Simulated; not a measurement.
# MgO: normal modes and further scans, part 2 of 2

This session takes MgO and sets out to get the zone-centre phonons and trace the energy along mode 4.

DFT PBE, scalar-relativistic, plane waves, PAW. Earlier steps stand in the parts before.

**10. At x = 0.188 Å**


input.yaml

```yaml
crystal:
  lattice:
    - [0.0, -2.1269229054, -2.1269229054]
    - [0.0, 2.1269229054, -2.1269229054]
    - [4.2538458108, 0.0, 0.0]
  atoms:
    - { symbol: Mg, position: [0.4559222388, 0.5440777612, 0.5] }
    - { symbol: Mg, position: [0.0440777612, -0.0440777612, 0.0] }
    - { symbol: O, position: [0.5215922968, 0.4784077032, 0.0] }
    - { symbol: O, position: [-0.0215922968, 0.0215922968, 0.5] }
basis:
  ecutwfc: 420
kpoints:
  mp_grid: { grid: [8, 8, 6] }
hamiltonian:
  xc: pbe
scf:
  occupations: { method: gaussian, width: 0.05 }
output:
  forces: true
  stress: true
  eigenvalues: true
```

On the command line:

```
$ dft run input.yaml --threads 2 --pin off --max-ram 5120MiB --backend cpu --events-out ev --progress --plain --runs-dir out
```

Output, shortened:

```text
[...]
SCF converged after 6 iterations
Free energy (F): -4987.989223 eV
[...]
E sigma→0 (E₀):  -4987.989223 eV
Fermi energy:    9.997034 eV
[...]
--- Forces (eV/Å), atoms counted from 1 ---
  atom   1  Mg     0.00000000    -1.36812598     0.00000000
  atom   2  Mg     0.00000000     1.36812598     0.00000000
  atom   3  O      0.00000000     0.39036705     0.00000000
  atom   4  O      0.00000000    -0.39036705     0.00000000
[...]
--- Stress (GPa, compression-positive) ---
        2.526727       0.000000       0.000000
        0.000000       2.531833       0.000000
        0.000000       0.000000      -1.627644
  P = ⅓ Tr σ = 1.1436 GPa (11.436 kbar)
--- Band table (eV; the first three rows and the last of 84) ---
  k-point 0: bands = ["-64.6826", "-64.6696", "-31.4891", "-31.4309", "-31.4217", "-31.4073", "-31.4022", "-31.3997", "-9.3144", "-7.8463", "3.8706", "6.4931", "6.5003", "7.7502", "7.7680", "7.8322", "12.1619", "16.9535", "17.3772", "20.1026"]
[...]
```

Wall time 1.3 s (2 threads of Oxide Virtual Turin-like (Zen 5), shared host); peak memory 0.36 GiB.

**11. Point x = 0.113 Å**

input.yaml

```yaml
crystal:
  lattice:
    - [0.0, -2.1269229054, -2.1269229054]
    - [0.0, 2.1269229054, -2.1269229054]
    - [4.2538458108, 0.0, 0.0]
  atoms:
    - { symbol: Mg, position: [0.4735533433, 0.5264466567, 0.5] }
    - { symbol: Mg, position: [0.0264466567, -0.0264466567, 0.0] }
    - { symbol: O, position: [0.5129553781, 0.4870446219, 0.0] }
    - { symbol: O, position: [-0.0129553781, 0.0129553781, 0.5] }
basis:
  ecutwfc: 420
kpoints:
  mp_grid: { grid: [8, 8, 6] }
hamiltonian:
  xc: pbe
scf:
  occupations: { method: gaussian, width: 0.05 }
output:
  forces: true
  stress: true
  eigenvalues: true
```

On the command line:

```
$ dft run input.yaml --threads 2 --pin off --max-ram 5120MiB --backend cpu --events-out ev --progress --plain --runs-dir out
```

Output, shortened:

```text
[...]
SCF converged after 6 iterations
Free energy (F): -4988.174786 eV
[...]
E sigma→0 (E₀):  -4988.174786 eV
Fermi energy:    10.001267 eV
[...]
--- Forces (eV/Å), atoms counted from 1 ---
  atom   1  Mg     0.00000000    -0.79870423     0.00000000
  atom   2  Mg     0.00000000     0.79870423     0.00000000
  atom   3  O      0.00000000     0.24703871     0.00000000
  atom   4  O      0.00000000    -0.24703871     0.00000000
[...]
--- Stress (GPa, compression-positive) ---
        0.868610       0.000000       0.000000
        0.000000       0.926361       0.000000
        0.000000       0.000000      -0.595056
  P = ⅓ Tr σ = 0.4000 GPa (4.000 kbar)
--- Band table (eV; the first three rows and the last of 84) ---
  k-point 0: bands = ["-64.6482", "-64.6372", "-31.4435", "-31.3978", "-31.3944", "-31.3728", "-31.3709", "-31.3700", "-9.3254", "-7.8664", "3.8510", "6.4805", "6.4833", "7.7646", "7.7716", "7.7945", "12.2080", "16.9065", "17.4210", "20.3787"]
[...]
```

Run time: 1.6 s. Hardware: 2 threads of Oxide Virtual Turin-like (Zen 5), shared host; peak memory 0.38 GiB.

**12. At x = 0.037 Å**

input.yaml

```yaml
crystal:
  lattice:
    - [0.0, -2.1269229054, -2.1269229054]
    - [0.0, 2.1269229054, -2.1269229054]
    - [4.2538458108, 0.0, 0.0]
  atoms:
    - { symbol: Mg, position: [0.4911844478, 0.5088155522, 0.5] }
    - { symbol: Mg, position: [0.0088155522, -0.0088155522, 0.0] }
    - { symbol: O, position: [0.5043184594, 0.4956815406, 0.0] }
    - { symbol: O, position: [-0.0043184594, 0.0043184594, 0.5] }
basis:
  ecutwfc: 420
kpoints:
  mp_grid: { grid: [8, 8, 6] }
hamiltonian:
  xc: pbe
scf:
  occupations: { method: gaussian, width: 0.05 }
output:
  forces: true
  stress: true
  eigenvalues: true
  write_density: true
  write_potential: true
  elf: true
  volumetric_format: npy
```

On the command line:

```
$ dft run input.yaml --threads 2 --pin off --max-ram 5120MiB --backend cpu --events-out ev --progress --plain --runs-dir out
```

Output, shortened:

```text
[...]
SCF converged after 6 iterations
Free energy (F): -4988.266331 eV
[...]
E sigma→0 (E₀):  -4988.266331 eV
Fermi energy:    10.003308 eV
[...]
--- Forces (eV/Å), atoms counted from 1 ---
  atom   1  Mg     0.00000000    -0.26233952     0.00000000
  atom   2  Mg     0.00000000     0.26233952     0.00000000
  atom   3  O      0.00000000     0.08442052     0.00000000
  atom   4  O      0.00000000    -0.08442052     0.00000000
[...]
--- Stress (GPa, compression-positive) ---
        0.088934       0.000000       0.000000
        0.000000       0.100048       0.000000
        0.000000       0.000000      -0.070410
  P = ⅓ Tr σ = 0.0395 GPa (0.395 kbar)
--- Band table (eV; the first three rows and the last of 84) ---
  k-point 0: bands = ["-64.6312", "-64.6212", "-31.4213", "-31.3814", "-31.3810", "-31.3557", "-31.3555", "-31.3554", "-9.3309", "-7.8766", "3.8411", "6.4743", "6.4746", "7.7724", "7.7732", "7.7757", "12.2309", "16.8832", "17.4445", "20.5464"]
[...]
```

It took 1.7 s on 2 threads of Oxide Virtual Turin-like (Zen 5), shared host; peak memory 0.39 GiB.

The maps below are laid out on this run's own conventional cell (a, b, c = 4.254, 4.254, 4.254 Å).

Density in a lattice plane of the grid's cell (edges 4.25 and 4.25 Å, at 0.004 of the third edge), which holds Mg and O.

Ten even steps from ' ' (0.12 e/Å³) to '@' (30.68 e/Å³):
```
##++::              ....::....              ::++
::::                  ......                  ::
                                                
                                                
                                                
                                                
                                                
....                  ..::..                  ..
::....              ::++##++::              ....
::::..            ..--##@@##--..            ..::
::....              ::++##++::              ....
....                  ..::..                  ..
                                                
                                                
                                                
                                                
                                                
::::                  ......                  ::
##++::              ....::....              ::++
@@##--..            ..::::::..            ..--##
```
Columns run along the first of these edges and rows up along the second, over one cell in 24 and 20 even steps from the bottom left corner. Atoms in the plane (fractional): Mg at (0.50, 0.50), Mg at (0.00, 0.00), O at (0.50, 0.00), O at (0.00, 0.50).

ELF in the same plane.

Ten even steps from ' ' (0.04) to '@' (0.82):
```
::--==--..  --##@@@@%%**++**%%@@@@##--  ..--==--
======::    --##@@@@@@@@@@@@@@@@@@##--    ::====
::::..      ::++##@@@@@@@@@@@@@@##++::      ..::
            ..::++##%%%%%%%%%%##++::..          
--------::..  ..::------==------::..  ..::------
%%%%%%**++::..                      ..::++**%%%%
@@@@@@@@##++::      ..::::::..      ::++##@@@@@@
@@@@@@@@@@##--    ::==========::    --##@@@@@@@@
++**%%@@@@##--  ..--==--::--==--..  --##@@@@%%**
::==%%@@@@%%--  ..====::..::====..  --%%@@@@%%==
++**%%@@@@##--  ..--==--::--==--..  --##@@@@%%**
@@@@@@@@@@##--    ::==========::    --##@@@@@@@@
@@@@@@@@##++::      ..::::::..      ::++##@@@@@@
%%%%%%**++::..                      ..::++**%%%%
--------::..  ..::------==------::..  ..::------
            ..::++##%%%%%%%%%%##++::..          
::::..      ::++##@@@@@@@@@@@@@@##++::      ..::
======::    --##@@@@@@@@@@@@@@@@@@##--    ::====
::--==--..  --##@@@@%%**++**%%@@@@##--  ..--==--
..::====..  --%%@@@@%%==::==%%@@@@%%--  ..====::
```
Columns run along the first of these edges and rows up along the second, over one cell in 24 and 20 even steps from the bottom left corner. Atoms in the plane (fractional): Mg at (0.50, 0.50), Mg at (0.00, 0.00), O at (0.50, 0.00), O at (0.00, 0.50).

Both are smooth fields of the valence electrons: close to the nuclei they are not physical.

The highest ELF values outside the cores: 0.83 in the shell around O, 0.6 Å from O.

**13. All points together**

The scan, with free energies counted from the undisturbed cell:

| x (Å) | ΔE (meV/cell) | force along the mode (eV/Å) | pressure (GPa) | gap on the mesh (eV) |
| --- | --- | --- | --- | --- |
| -0.300 | 752.7 | 5.158 | 3.1 | 4.12 |
| -0.150 | 183.7 | 2.472 | 0.7 | 4.38 |
| 0.000 | 0.0 | 0.000 | 0.0 | 4.46 |
| 0.037 | 11.4 | -0.607 | 0.0 | 4.46 |
| 0.075 | 45.6 | -1.219 | 0.2 | 4.44 |
| 0.113 | 102.9 | -1.839 | 0.4 | 4.41 |
| 0.188 | 288.5 | -3.119 | 1.1 | 4.33 |
| 0.225 | 417.8 | -3.782 | 1.7 | 4.27 |
| 0.263 | 572.4 | -4.462 | 2.3 | 4.20 |

Not run, since symmetry makes them alike: 0.300 repeats -0.300, -0.225 repeats 0.225, 0.150 repeats -0.150, -0.075 repeats 0.075. Energy, pressure and gap are the same there.

**14. What came out**

This closing draws on all 2 parts.

```
                                                               quantity                  value
                                                                  modes  12 from 0 to 526 cm⁻¹
                   harmonic wavenumber of the mode (freezing in a mode)               280 cm⁻¹
the same from the force at an amplitude of 0.037 Å (freezing in a mode)               280 cm⁻¹
```

In words: Normal modes: the cell is stable against its own zone-centre modes, which says nothing of other wave vectors. Freezing in a mode: the force at the smallest amplitude gives 280 cm⁻¹ against 280 cm⁻¹ from the phonon run, so the curve is close to a parabola there. The undisturbed cell stays the lowest of the sampled points. The gap on the mesh stays between 4.12 and 4.46 eV.
